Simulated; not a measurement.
**Cu (fcc): from the first guess to the electronic structure**

Task: find the zero-pressure cell of Cu (fcc) and describe its electrons. Whether the element takes this structure at low temperature is a separate question.

Program: an electronic-structure code. Level of theory: DFT PBE, scalar-relativistic, plane waves, PAW. These are calculated values, not measurements.

### 1 Starting point

The structure is cubic, space group Fm-3m (No. 225). The conventional cell has a = 3.610 Å, b = 3.610 Å, c = 3.610 Å, α = 90.00°, β = 90.00°, γ = 90.00°. Around Cu (site symmetry m-3m) lie 12 Cu at 2.55 Å.

Structure file:

```xyz
1
Lattice="0.0000 1.8050 1.8050 1.8050 0.0000 1.8050 1.8050 1.8050 0.0000" Properties=species:S:1:pos:R:3 pbc="T T T"
Cu    0.0000    0.0000    0.0000
```

### 2 The first run

input.yaml reads:

```yaml
crystal:
  lattice:
    - [0.0, 1.805, 1.805]
    - [1.805, 0.0, 1.805]
    - [1.805, 1.805, 0.0]
  atoms:
    - { symbol: Cu, position: [0.0, 0.0, 0.0] }
basis:
  ecutwfc: 420
  ecutrho_ratio: 4
kpoints:
  mp_grid: { grid: [20, 20, 20] }
hamiltonian:
  xc: pbe
scf:
  occupations: { method: gaussian, width: 0.05 }
output:
  forces: true
  stress: true
  eigenvalues: true
```

After this run come: A step to a new volume; The electronic structure.

Q: Predict the outcome of this session. Wanted: space group; conventional cell; volume; pressure; gap; states at the Fermi level.

The runs gave:

```
                 quantity                                                                      value
              space group                                                            Fm-3m (No. 225)
        conventional cell  a = 3.629 Å, b = 3.629 Å, c = 3.629 Å, α = 90.00°, β = 90.00°, γ = 90.00°
                   volume                                                             11.950 Å³/atom
                 pressure                                                                   0.06 GPa
                      gap                                                               none (metal)
states at the Fermi level                                                       0.31 per eV per cell
```

What this shows: From the first run shown, the volume went from 11.76 to 11.95 Å³/atom (+1.6 %) in 2 runs, where the pressure is zero within 0.06 GPa. Bands cross the Fermi level, so it is a metal at this level. Against the measured lattice constant a of Cu, 3.615 Å (300 K; quoted in “Multiple origins of extra electron diffractions in fcc metals”, 2023, arxiv:2311.10326), the calculated 3.629 Å is off by +0.4 %. The calculation is for 0 K without zero-point motion.

**Sources of the measured values.**

“Multiple origins of extra electron diffractions in fcc metals”, 2023, arxiv:2311.10326 quotes, for a bulk crystal of Cu at 300 K: lattice constant a 3.615 Å.

Time and hardware: 3 timed runs behind this (PBE single point) needed 1.5 to 7.7 s of wall time each, on 2 threads (processor not recorded). The program was a development build.
